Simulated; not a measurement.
# MoHO (doublet): wB97M-V, HSE06, B2PLYP, RPA-PBE over vertical spin and charge gaps and displaced geometries, def2-SVP

Aim: run MoHO (doublet) with these functionals over vertical spin and charge gaps and displaced geometries, and hold them against the top wave-function level at the same points.

Method: def2-SVP, all electrons in the functionals, frozen cores in the correlation of double hybrids and RPA; program: unnamed code, Gaussian basis.

To be run: wB97M-V, HSE06, B2PLYP, RPA-PBE, at charge 0, doublet; charge 0, quartet; charge 1, singlet; charge 1, triplet; displaced geometry v1; displaced geometry v2 (not every functional at every point).

15 further runs of the same task are left out: 7 that didn't finish, 8 set aside as unsound or not needed. Runs told in other sessions of the task aren't counted.

## Step 1: What is computed

The geometry is a PBE0/def2-TZVP stationary point (not a proven minimum). No spin-orbit coupling is included. Elements past krypton take def2 core potentials.

3 atoms, charge 0, spin multiplicity 2.

Atoms are counted from 1 here; the program's logs count them from 0.

Bond lengths: Mo1–O2 1.645 Å, Mo1–H3 1.722 Å. Angles: O2–Mo1–H3 112.1°.

No dispersion term is added; wB97M-V holds VV10 nonlocal correlation. HSE06 is the plane-wave form.

The geometry shown and the zero of energy belong to the point charge 0, doublet. The yardstick, UCCSD(T), and other wave-function levels (R restricted, U unrestricted, valence and pair active spaces) come from earlier runs.

## Step 2: wB97M-V, charge 0, doublet

Input file in.yaml:

```yaml
crystal:
  periodic: [false, false, false]
  atoms:
    - {symbol: Mo, position_ang: [0.000000, -0.033589, 0.225249]}
    - {symbol: O, position_ang: [0.000000, 0.106921, -1.414198]}
    - {symbol: H, position_ang: [0.000000, 1.499931, 1.007894]}
basis:
  gaussian: {orbitals: def2-SVP}
magnetization: {spin_polarized: true, initial_magnetization: 1}
hamiltonian: {xc: {name: wB97M-V}}
output: {forces: true, orbitals: {seedname: orbitals}}
```

Run with:

```bash
> dft run in.yaml --threads 1 --pin off --events-out ev --progress --plain --max-ram 2393MiB
```

The log of the run, shortened:

```text
Functional definition: wB97M-V
  name "wB97M-V"
  cite "Mardirossian & Head-Gordon, J. Chem. Phys. 144, 214110 (2016) doi:10.1063/1.4952647"
  cite "Becke, J. Chem. Phys. 107, 8554 (1997) doi:10.1063/1.475007"
  cite "Vydrov & Van Voorhis, J. Chem. Phys. 133, 244103 (2010) doi:10.1063/1.3521275"
  # Of w^i u^j: cxij and so on, Table III.
[...]
  gx(w, u) = 1 - cx + cx01*u + cx10*w
  gss(w, u) = css00 + css04*u^4 + css10*w + css20*w^2 + css43*w^4*u^3
  gos(w, u) = cos00 + cos10*w + (cos20 + cos21*u)*w^2 + (cos60 + cos61*u)*w^6
[...]
      + integral(e_c_pw_mod_opposite_spin*gos(b97_w_opposite, b97_u_opposite)) + vv10(b, c)
512 factors; integrals over basis functions are off by at most 9.5e-4 eV
122 factors; integrals over basis functions are off by at most 7.4e-5 eV
[...]
mean field -3911.85289544 eV, -143.7579423584 hartree, gradient 1.2e-7 eV, S^2 1.336831; 10 other end points of the search recorded, 0 dependent functions left out
[...]
reference -3911.85294845 eV, -143.7579443064 hartree; 12, 11 occupied and 38, 39 virtual orbitals, 512 factors
Total energy: -3911.85294845 eV, -143.7579443064 hartree
Atom 0 at     0.000000    -0.033589     0.225249 Å, force    -0.000000    -0.028548    -0.460781 eV/Å
Atom 1 at     0.000000     0.106921    -1.414198 Å, force     0.000000    -0.040224     0.421281 eV/Å
Atom 2 at     0.000000     1.499931     1.007894 Å, force     0.000000     0.068772     0.039501 eV/Å
Dipole moment:    -0.003329    -0.544917     0.530248 e Å
```

Run time: 93 s. Hardware: 1 thread of Arm Neoverse V1, shared host; peak memory 0.26 GiB.

From the report: ⟨S²⟩ of the determinant 1.337 (pure doublet: 0.75). The determinant of wB97M-V (⟨S²⟩ 1.34) is far from a pure spin state, so its energy mixes those of several spin states; that is harmless only where they are near-degenerate.

## Step 3: wB97M-V, charge 0, quartet

in.yaml: that of step 2 with these lines changed.

```diff
@@ -8,4 +8,4 @@
   gaussian: {orbitals: def2-SVP}
-magnetization: {spin_polarized: true, initial_magnetization: 1}
+magnetization: {spin_polarized: true, initial_magnetization: 3}
 hamiltonian: {xc: {name: wB97M-V}}
-output: {forces: true, orbitals: {seedname: orbitals}}
+output: {orbitals: {seedname: orbitals}}
```

Launched as before.

The log of the run, shortened:

```text
Functional definition: wB97M-V
  name "wB97M-V"
  cite "Mardirossian & Head-Gordon, J. Chem. Phys. 144, 214110 (2016) doi:10.1063/1.4952647"
  cite "Becke, J. Chem. Phys. 107, 8554 (1997) doi:10.1063/1.475007"
  cite "Vydrov & Van Voorhis, J. Chem. Phys. 133, 244103 (2010) doi:10.1063/1.3521275"
  # Of w^i u^j: cxij and so on, Table III.
[...]
  gx(w, u) = 1 - cx + cx01*u + cx10*w
  gss(w, u) = css00 + css04*u^4 + css10*w + css20*w^2 + css43*w^4*u^3
  gos(w, u) = cos00 + cos10*w + (cos20 + cos21*u)*w^2 + (cos60 + cos61*u)*w^6
[...]
      + integral(e_c_pw_mod_opposite_spin*gos(b97_w_opposite, b97_u_opposite)) + vv10(b, c)
512 factors; integrals over basis functions are off by at most 9.5e-4 eV
122 factors; integrals over basis functions are off by at most 7.4e-5 eV
[...]
mean field -3912.25146445 eV, -143.7725894991 hartree, gradient 1.5e-5 eV, S^2 3.772259; 2 other end points of the search recorded, 0 dependent functions left out
reference -3912.25151568 eV, -143.7725913820 hartree; 13, 10 occupied and 37, 40 virtual orbitals, 512 factors
Total energy: -3912.25151568 eV, -143.7725913820 hartree
```

Wall time 16 s (1 thread of Arm Neoverse V1, shared host).

From the report: ⟨S²⟩ of the determinant 3.772 (pure quartet: 3.75).

From charge 0, doublet: -9.2 kcal/mol.

## Step 4: wB97M-V, charge 1, singlet

in.yaml: that of step 3 with these lines changed.

```diff
@@ -8,3 +8,4 @@
   gaussian: {orbitals: def2-SVP}
-magnetization: {spin_polarized: true, initial_magnetization: 3}
+total_charge: 1
+magnetization: {spin_polarized: true, initial_magnetization: 0}
 hamiltonian: {xc: {name: wB97M-V}}
```

The command is unchanged.

The log of the run, shortened:

```text
Functional definition: wB97M-V
  name "wB97M-V"
  cite "Mardirossian & Head-Gordon, J. Chem. Phys. 144, 214110 (2016) doi:10.1063/1.4952647"
  cite "Becke, J. Chem. Phys. 107, 8554 (1997) doi:10.1063/1.475007"
  cite "Vydrov & Van Voorhis, J. Chem. Phys. 133, 244103 (2010) doi:10.1063/1.3521275"
  # Of w^i u^j: cxij and so on, Table III.
[...]
  gx(w, u) = 1 - cx + cx01*u + cx10*w
  gss(w, u) = css00 + css04*u^4 + css10*w + css20*w^2 + css43*w^4*u^3
  gos(w, u) = cos00 + cos10*w + (cos20 + cos21*u)*w^2 + (cos60 + cos61*u)*w^6
[...]
      + integral(e_c_pw_mod_opposite_spin*gos(b97_w_opposite, b97_u_opposite)) + vv10(b, c)
512 factors; integrals over basis functions are off by at most 9.5e-4 eV
122 factors; integrals over basis functions are off by at most 7.4e-5 eV
[...]
mean field -3904.00966419 eV, -143.4697089260 hartree, gradient 3.8e-6 eV, S^2 0.855452; 8 other end points of the search recorded, 0 dependent functions left out
reference -3904.00973043 eV, -143.4697113603 hartree; 11, 11 occupied and 39, 39 virtual orbitals, 512 factors
Total energy: -3904.00973043 eV, -143.4697113603 hartree
```

It took 33 s on 1 thread of Arm Neoverse V1, shared host; peak memory 0.25 GiB.

From the report: ⟨S²⟩ of the determinant 0.855 (pure singlet: 0.00). The determinant of wB97M-V (⟨S²⟩ 0.86) is far from a pure spin state, so its energy mixes those of several spin states; that is harmless only where they are near-degenerate.

From charge 0, doublet: +180.9 kcal/mol.

## Step 5: wB97M-V, charge 1, triplet

in.yaml: that of step 4 with these lines changed.

```diff
@@ -9,4 +9,4 @@
 total_charge: 1
-magnetization: {spin_polarized: true, initial_magnetization: 0}
+magnetization: {spin_polarized: true, initial_magnetization: 2}
 hamiltonian: {xc: {name: wB97M-V}}
-output: {orbitals: {seedname: orbitals}}
+output: {forces: true, orbitals: {seedname: orbitals}}
```

Same command.

The log of the run, shortened:

```text
Functional definition: wB97M-V
  name "wB97M-V"
  cite "Mardirossian & Head-Gordon, J. Chem. Phys. 144, 214110 (2016) doi:10.1063/1.4952647"
  cite "Becke, J. Chem. Phys. 107, 8554 (1997) doi:10.1063/1.475007"
  cite "Vydrov & Van Voorhis, J. Chem. Phys. 133, 244103 (2010) doi:10.1063/1.3521275"
  # Of w^i u^j: cxij and so on, Table III.
[...]
  gx(w, u) = 1 - cx + cx01*u + cx10*w
  gss(w, u) = css00 + css04*u^4 + css10*w + css20*w^2 + css43*w^4*u^3
  gos(w, u) = cos00 + cos10*w + (cos20 + cos21*u)*w^2 + (cos60 + cos61*u)*w^6
[...]
      + integral(e_c_pw_mod_opposite_spin*gos(b97_w_opposite, b97_u_opposite)) + vv10(b, c)
512 factors; integrals over basis functions are off by at most 9.5e-4 eV
122 factors; integrals over basis functions are off by at most 7.4e-5 eV
[...]
mean field -3904.32989288 eV, -143.4814771135 hartree, gradient 6.7e-5 eV, S^2 2.031982; 4 other end points of the search recorded, 0 dependent functions left out
[...]
reference -3904.32995892 eV, -143.4814795406 hartree; 12, 10 occupied and 38, 40 virtual orbitals, 512 factors
Total energy: -3904.32995892 eV, -143.4814795406 hartree
Atom 0 at     0.000000    -0.033589     0.225249 Å, force    -0.000000     0.320082    -2.195950 eV/Å
Atom 1 at     0.000000     0.106921    -1.414198 Å, force     0.000000    -0.029672     2.545678 eV/Å
Atom 2 at     0.000000     1.499931     1.007894 Å, force    -0.000000    -0.290411    -0.349728 eV/Å
Dipole moment:    -0.000000    -0.566959     0.704067 e Å
```

Run time: 16 s. Hardware: 1 thread of Arm Neoverse V1, shared host.

From the report: ⟨S²⟩ of the determinant 2.032 (pure triplet: 2.00).

From charge 0, doublet: +173.5 kcal/mol.

## Step 6: wB97M-V, displaced geometry v1

Input file in.yaml:

```yaml
crystal:
  periodic: [false, false, false]
  atoms:
    - {symbol: Mo, position_ang: [-0.000303, -0.031687, 0.227309]}
    - {symbol: O, position_ang: [-0.001136, 0.092680, -1.423291]}
    - {symbol: H, position_ang: [0.046828, 1.545000, 0.956188]}
basis:
  gaussian: {orbitals: def2-SVP}
magnetization: {spin_polarized: true, initial_magnetization: 1}
hamiltonian: {xc: {name: wB97M-V}}
output: {orbitals: {seedname: orbitals}}
```

The command is unchanged.

The log of the run, shortened:

```text
Functional definition: wB97M-V
  name "wB97M-V"
  cite "Mardirossian & Head-Gordon, J. Chem. Phys. 144, 214110 (2016) doi:10.1063/1.4952647"
  cite "Becke, J. Chem. Phys. 107, 8554 (1997) doi:10.1063/1.475007"
  cite "Vydrov & Van Voorhis, J. Chem. Phys. 133, 244103 (2010) doi:10.1063/1.3521275"
  # Of w^i u^j: cxij and so on, Table III.
[...]
  gx(w, u) = 1 - cx + cx01*u + cx10*w
  gss(w, u) = css00 + css04*u^4 + css10*w + css20*w^2 + css43*w^4*u^3
  gos(w, u) = cos00 + cos10*w + (cos20 + cos21*u)*w^2 + (cos60 + cos61*u)*w^6
[...]
      + integral(e_c_pw_mod_opposite_spin*gos(b97_w_opposite, b97_u_opposite)) + vv10(b, c)
512 factors; integrals over basis functions are off by at most 9.6e-4 eV
122 factors; integrals over basis functions are off by at most 7.5e-5 eV
[...]
mean field -3911.84337055 eV, -143.7575923251 hartree, gradient 4.2e-6 eV, S^2 1.338629; 11 other end points of the search recorded, 0 dependent functions left out
reference -3911.84342359 eV, -143.7575942741 hartree; 12, 11 occupied and 38, 39 virtual orbitals, 512 factors
Total energy: -3911.84342359 eV, -143.7575942741 hartree
```

Run time: 83 s. Hardware: 1 thread of Arm Neoverse V1, shared host; peak memory 0.25 GiB.

From the report: ⟨S²⟩ of the determinant 1.339 (pure doublet: 0.75). The determinant of wB97M-V (⟨S²⟩ 1.34) is far from a pure spin state, so its energy mixes those of several spin states; that is harmless only where they are near-degenerate.

From charge 0, doublet: +0.2 kcal/mol.

## Step 7: wB97M-V, displaced geometry v2

Input file in.yaml:

```yaml
crystal:
  periodic: [false, false, false]
  atoms:
    - {symbol: Mo, position_ang: [0.024143, -0.034560, 0.223577]}
    - {symbol: O, position_ang: [-0.140732, 0.114323, -1.404277]}
    - {symbol: H, position_ang: [-0.064111, 1.474910, 1.009635]}
basis:
  gaussian: {orbitals: def2-SVP}
magnetization: {spin_polarized: true, initial_magnetization: 1}
hamiltonian: {xc: {name: wB97M-V}}
output: {orbitals: {seedname: orbitals}}
```

Launched as before.

The log of the run, shortened:

```text
Functional definition: wB97M-V
  name "wB97M-V"
  cite "Mardirossian & Head-Gordon, J. Chem. Phys. 144, 214110 (2016) doi:10.1063/1.4952647"
  cite "Becke, J. Chem. Phys. 107, 8554 (1997) doi:10.1063/1.475007"
  cite "Vydrov & Van Voorhis, J. Chem. Phys. 133, 244103 (2010) doi:10.1063/1.3521275"
  # Of w^i u^j: cxij and so on, Table III.
[...]
  gx(w, u) = 1 - cx + cx01*u + cx10*w
  gss(w, u) = css00 + css04*u^4 + css10*w + css20*w^2 + css43*w^4*u^3
  gos(w, u) = cos00 + cos10*w + (cos20 + cos21*u)*w^2 + (cos60 + cos61*u)*w^6
[...]
      + integral(e_c_pw_mod_opposite_spin*gos(b97_w_opposite, b97_u_opposite)) + vv10(b, c)
511 factors; integrals over basis functions are off by at most 1.3e-3 eV
122 factors; integrals over basis functions are off by at most 7.4e-5 eV
[...]
mean field -3911.85046550 eV, -143.7578530598 hartree, gradient 9.3e-6 eV, S^2 1.326899; 10 other end points of the search recorded, 0 dependent functions left out
reference -3911.85051843 eV, -143.7578550050 hartree; 12, 11 occupied and 38, 39 virtual orbitals, 511 factors
Total energy: -3911.85051843 eV, -143.7578550050 hartree
```

It took 71 s on 1 thread of Arm Neoverse V1, shared host; peak memory 0.25 GiB.

From the report: ⟨S²⟩ of the determinant 1.327 (pure doublet: 0.75). The determinant of wB97M-V (⟨S²⟩ 1.33) is far from a pure spin state, so its energy mixes those of several spin states; that is harmless only where they are near-degenerate.

From charge 0, doublet: +0.1 kcal/mol.

## Step 8: HSE06, charge 0, doublet

Input file in.yaml:

```yaml
crystal:
  periodic: [false, false, false]
  atoms:
    - {symbol: Mo, position_ang: [0.000000, -0.033589, 0.225249]}
    - {symbol: O, position_ang: [0.000000, 0.106921, -1.414198]}
    - {symbol: H, position_ang: [0.000000, 1.499931, 1.007894]}
basis:
  gaussian: {orbitals: def2-SVP}
magnetization: {spin_polarized: true, initial_magnetization: 1}
hamiltonian: {xc: {name: HSE06}}
```

Same command.

The log of the run, shortened:

```text
Functional definition: HSE06
  name "HSE06"
  cite "Heyd, Scuseria & Ernzerhof, J. Chem. Phys. 118, 8207 (2003) doi:10.1063/1.1564060"
  cite "Krukau, Vydrov, Izmaylov & Scuseria, J. Chem. Phys. 125, 224106 (2006) doi:10.1063/1.2404663"
  cite "Heyd & Scuseria, J. Chem. Phys. 120, 7274 (2004) doi:10.1063/1.1668634"
  cite "Ernzerhof & Perdew, J. Chem. Phys. 109, 3313 (1998) doi:10.1063/1.476928"
  cite "Perdew, Burke & Ernzerhof, Phys. Rev. Lett. 77, 3865 (1996) doi:10.1103/PhysRevLett.77.3865"
  parent pbe
[...]
  # The whole range is PBE's own exchange, as in plane waves. The composition of these papers is wPBEh.
[...]
512 factors; integrals over basis functions are off by at most 9.5e-4 eV
50 factors; integrals over basis functions are off by at most 3.6e-5 eV
[...]
mean field -3912.56417192 eV, -143.7840812868 hartree, gradient 5.9e-6 eV, S^2 1.468529; 10 other end points of the search recorded, 0 dependent functions left out
reference -3912.56421966 eV, -143.7840830412 hartree; 12, 11 occupied and 38, 39 virtual orbitals, 512 factors
Total energy: -3912.56421966 eV, -143.7840830412 hartree
```

Wall time 16 s (1 thread of Arm Neoverse V1, shared host).

From the report: ⟨S²⟩ of the determinant 1.469 (pure doublet: 0.75). The determinant of HSE06 (⟨S²⟩ 1.47) is far from a pure spin state, so its energy mixes those of several spin states; that is harmless only where they are near-degenerate.

## Step 9: HSE06, charge 1, singlet

in.yaml: that of step 8 with these lines changed.

```diff
@@ -8,3 +8,4 @@
   gaussian: {orbitals: def2-SVP}
-magnetization: {spin_polarized: true, initial_magnetization: 1}
+total_charge: 1
+magnetization: {spin_polarized: true, initial_magnetization: 0}
 hamiltonian: {xc: {name: HSE06}}
```

Launched as before.

The log of the run, shortened:

```text
Functional definition: HSE06
  name "HSE06"
  cite "Heyd, Scuseria & Ernzerhof, J. Chem. Phys. 118, 8207 (2003) doi:10.1063/1.1564060"
  cite "Krukau, Vydrov, Izmaylov & Scuseria, J. Chem. Phys. 125, 224106 (2006) doi:10.1063/1.2404663"
  cite "Heyd & Scuseria, J. Chem. Phys. 120, 7274 (2004) doi:10.1063/1.1668634"
  cite "Ernzerhof & Perdew, J. Chem. Phys. 109, 3313 (1998) doi:10.1063/1.476928"
  cite "Perdew, Burke & Ernzerhof, Phys. Rev. Lett. 77, 3865 (1996) doi:10.1103/PhysRevLett.77.3865"
  parent pbe
[...]
  # The whole range is PBE's own exchange, as in plane waves. The composition of these papers is wPBEh.
[...]
512 factors; integrals over basis functions are off by at most 9.5e-4 eV
50 factors; integrals over basis functions are off by at most 3.6e-5 eV
[...]
mean field -3904.70620646 eV, -143.4953063826 hartree, gradient 6.4e-6 eV, S^2 0.938713; 8 other end points of the search recorded, 0 dependent functions left out
reference -3904.70625985 eV, -143.4953083447 hartree; 11, 11 occupied and 39, 39 virtual orbitals, 512 factors
Total energy: -3904.70625985 eV, -143.4953083447 hartree
```

Run time: 9 s. Hardware: 1 thread of Arm Neoverse V1, shared host.

From the report: ⟨S²⟩ of the determinant 0.939 (pure singlet: 0.00). The determinant of HSE06 (⟨S²⟩ 0.94) is far from a pure spin state, so its energy mixes those of several spin states; that is harmless only where they are near-degenerate.

From charge 0, doublet: +181.2 kcal/mol.

## Step 10: B2PLYP, charge 0, doublet

in.yaml: that of step 9 with these lines changed.

```diff
@@ -8,4 +8,4 @@
   gaussian: {orbitals: def2-SVP}
-total_charge: 1
-magnetization: {spin_polarized: true, initial_magnetization: 0}
-hamiltonian: {xc: {name: HSE06}}
+magnetization: {spin_polarized: true, initial_magnetization: 1}
+hamiltonian: {xc: {name: B2PLYP}}
+correlation: {electrons: outside_noble_gas}
```

Same command.

The log of the run, shortened:

```text
Functional definition: B2PLYP
  name "B2PLYP"
  cite "Grimme, J. Chem. Phys. 124, 034108 (2006) doi:10.1063/1.2148954"
  cite "Becke, Phys. Rev. A 38, 3098 (1988) doi:10.1103/PhysRevA.38.3098"
  cite "Lee, Yang & Parr, Phys. Rev. B 37, 785 (1988) doi:10.1103/PhysRevB.37.785"
[...]
512 factors; integrals over basis functions are off by at most 9.5e-4 eV
[...]
mean field -3904.91799670 eV, -143.5030895302 hartree, gradient 2.2e-6 eV, S^2 1.495072; 10 other end points of the search recorded, 0 dependent functions left out
5 core orbitals not correlated: weight in the atoms' cores, before any rotation towards them, 0.980 or more for the frozen orbitals, at most 0.017 for the correlated occupied ones
reference -3904.91813172 eV, -143.5030944921 hartree; 7, 6 occupied and 38, 39 virtual orbitals, 512 factors
second order -13.36197299 eV of doubles, -0.00000000 eV of singles
Total energy: -3908.52586443 eV, -143.6356762237 hartree
```

It took 19 s on 1 thread of Arm Neoverse V1, shared host.

From the report: ⟨S²⟩ of the determinant 1.495 (pure doublet: 0.75). The determinant of B2PLYP (⟨S²⟩ 1.50) is far from a pure spin state, so its energy mixes those of several spin states; that is harmless only where they are near-degenerate.

## Step 11: B2PLYP, charge 0, quartet

in.yaml: that of step 10 with these lines changed.

```diff
@@ -8,3 +8,3 @@
   gaussian: {orbitals: def2-SVP}
-magnetization: {spin_polarized: true, initial_magnetization: 1}
+magnetization: {spin_polarized: true, initial_magnetization: 3}
 hamiltonian: {xc: {name: B2PLYP}}
```

Same command.

The log of the run, shortened:

```text
Functional definition: B2PLYP
  name "B2PLYP"
  cite "Grimme, J. Chem. Phys. 124, 034108 (2006) doi:10.1063/1.2148954"
  cite "Becke, Phys. Rev. A 38, 3098 (1988) doi:10.1103/PhysRevA.38.3098"
  cite "Lee, Yang & Parr, Phys. Rev. B 37, 785 (1988) doi:10.1103/PhysRevB.37.785"
[...]
512 factors; integrals over basis functions are off by at most 9.5e-4 eV
[...]
mean field -3905.45536333 eV, -143.5228373897 hartree, gradient 3.7e-6 eV, S^2 3.795395; 2 other end points of the search recorded, 0 dependent functions left out
5 core orbitals not correlated: weight in the atoms' cores, before any rotation towards them, 0.976 or more for the frozen orbitals, at most 0.019 for the correlated occupied ones
reference -3905.45549861 eV, -143.5228423610 hartree; 8, 5 occupied and 37, 40 virtual orbitals, 512 factors
second order -12.73536798 eV of doubles, -0.00000000 eV of singles
Total energy: -3908.89404796 eV, -143.6492067190 hartree
```

It took 4 s on 1 thread of Arm Neoverse V1, shared host.

From the report: ⟨S²⟩ of the determinant 3.795 (pure quartet: 3.75).

From charge 0, doublet: -8.5 kcal/mol.

## Step 12: B2PLYP, charge 1, singlet

in.yaml: that of step 11 with these lines changed.

```diff
@@ -8,3 +8,4 @@
   gaussian: {orbitals: def2-SVP}
-magnetization: {spin_polarized: true, initial_magnetization: 3}
+total_charge: 1
+magnetization: {spin_polarized: true, initial_magnetization: 0}
 hamiltonian: {xc: {name: B2PLYP}}
```

The command is unchanged.

The log of the run, shortened:

```text
Functional definition: B2PLYP
  name "B2PLYP"
  cite "Grimme, J. Chem. Phys. 124, 034108 (2006) doi:10.1063/1.2148954"
  cite "Becke, Phys. Rev. A 38, 3098 (1988) doi:10.1103/PhysRevA.38.3098"
  cite "Lee, Yang & Parr, Phys. Rev. B 37, 785 (1988) doi:10.1103/PhysRevB.37.785"
[...]
512 factors; integrals over basis functions are off by at most 9.5e-4 eV
[...]
mean field -3897.22350657 eV, -143.2203222335 hartree, gradient 2.1e-6 eV, S^2 0.951687; 9 other end points of the search recorded, 0 dependent functions left out
5 core orbitals not correlated: weight in the atoms' cores, before any rotation towards them, 0.981 or more for the frozen orbitals, at most 0.015 for the correlated occupied ones
reference -3897.22365228 eV, -143.2203275883 hartree; 6, 6 occupied and 39, 39 virtual orbitals, 512 factors
second order -14.05707531 eV of doubles, -0.00000000 eV of singles
Total energy: -3901.01906262 eV, -143.3598063454 hartree
```

Wall time 11 s (1 thread of Arm Neoverse V1, shared host).

From the report: ⟨S²⟩ of the determinant 0.952 (pure singlet: 0.00). The determinant of B2PLYP (⟨S²⟩ 0.95) is far from a pure spin state, so its energy mixes those of several spin states; that is harmless only where they are near-degenerate.

From charge 0, doublet: +173.1 kcal/mol.

(Continued in part 2 of 2.)
